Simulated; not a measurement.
Runs of the program on MoPd. It takes space group R-3m (No. 166, trigonal). The conventional cell has a = 2.775 Å, b = 2.775 Å, c = 13.934 Å, α = 90.00°, β = 90.00°, γ = 120.00°. Pd (site symmetry -3m) is surrounded by 6 Pd at 2.78 Å and 6 Mo at 2.82 Å. Around Mo (site symmetry -3m) lie 6 Mo at 2.78 Å and 6 Pd at 2.82 Å. The cell comes from a database or a generator and needn't be the stable form of this composition.

```csv
task,level,cell,k mesh,cutoff (eV),points for each segment of the path,mesh quality,gap on the mesh (eV),V0 of scaled cells (Å³/atom),B0 (GPa)
equation of state,r2SCAN,as given,11 × 11 × 11,500,-,not flagged,-,15.11,237
relaxation of cell and atoms,HSEsol,relaxed,6 × 6 × 6,420,-,coarse,none,-,-
single point,r2SCAN50,as given,6 × 6 × 6,500,-,coarse,none,-,-
band structure,r2SCAN,as given,6 × 6 × 6,500,14,coarse,none,-,-
equation of state,PBE0,as given,6 × 6 × 6,420,-,coarse,-,(a),250
```

Alike in all rows: potentials or basis built-in PAW; no spin polarisation; smearing fermi-dirac 0.05 eV.

Problem. Fill in the values left out.

Solution. (a) 14.88.

Caveats: some runs use coarse meshes; the PAW data sets come from PBE, with cores solved anew for the run's functional, which leaves a small shift of forces and pressure; the cell was scaled at fixed shape and fractional positions, which overstates the stiffness of a crystal with free parameters, most of all of layers and chains (some runs); the plane-wave basis is chosen anew once the cell has moved, so the energies of steps on either side of that aren't comparable (some runs).

A k mesh can miss the band edges, and the runs leave out spin-orbit coupling on Mo, Pd.

A gap of «none» marks a metal or a gap under the smearing width.

Not every run made on this cell is shown here.

Wall time of the runs with 2 atoms in the input: r2SCAN band structure, 4.1 s on 2 threads; r2SCAN equation of state, 21 s on 2 threads; r2SCAN50 single point, 22 s on one NVIDIA H100 GPU, with 2 threads; HSEsol cell relaxation, 89 s on one NVIDIA H100 GPU, with 2 threads; PBE0 equation of state, 10 min on 2 threads. They ran on 2 threads of various AMD EPYC, Arm Neoverse and Intel Xeon processors, plus one NVIDIA H100 GPU for 2 of the runs. This isn't a like-for-like benchmark. The hosts were shared with other jobs. The program was a development build.
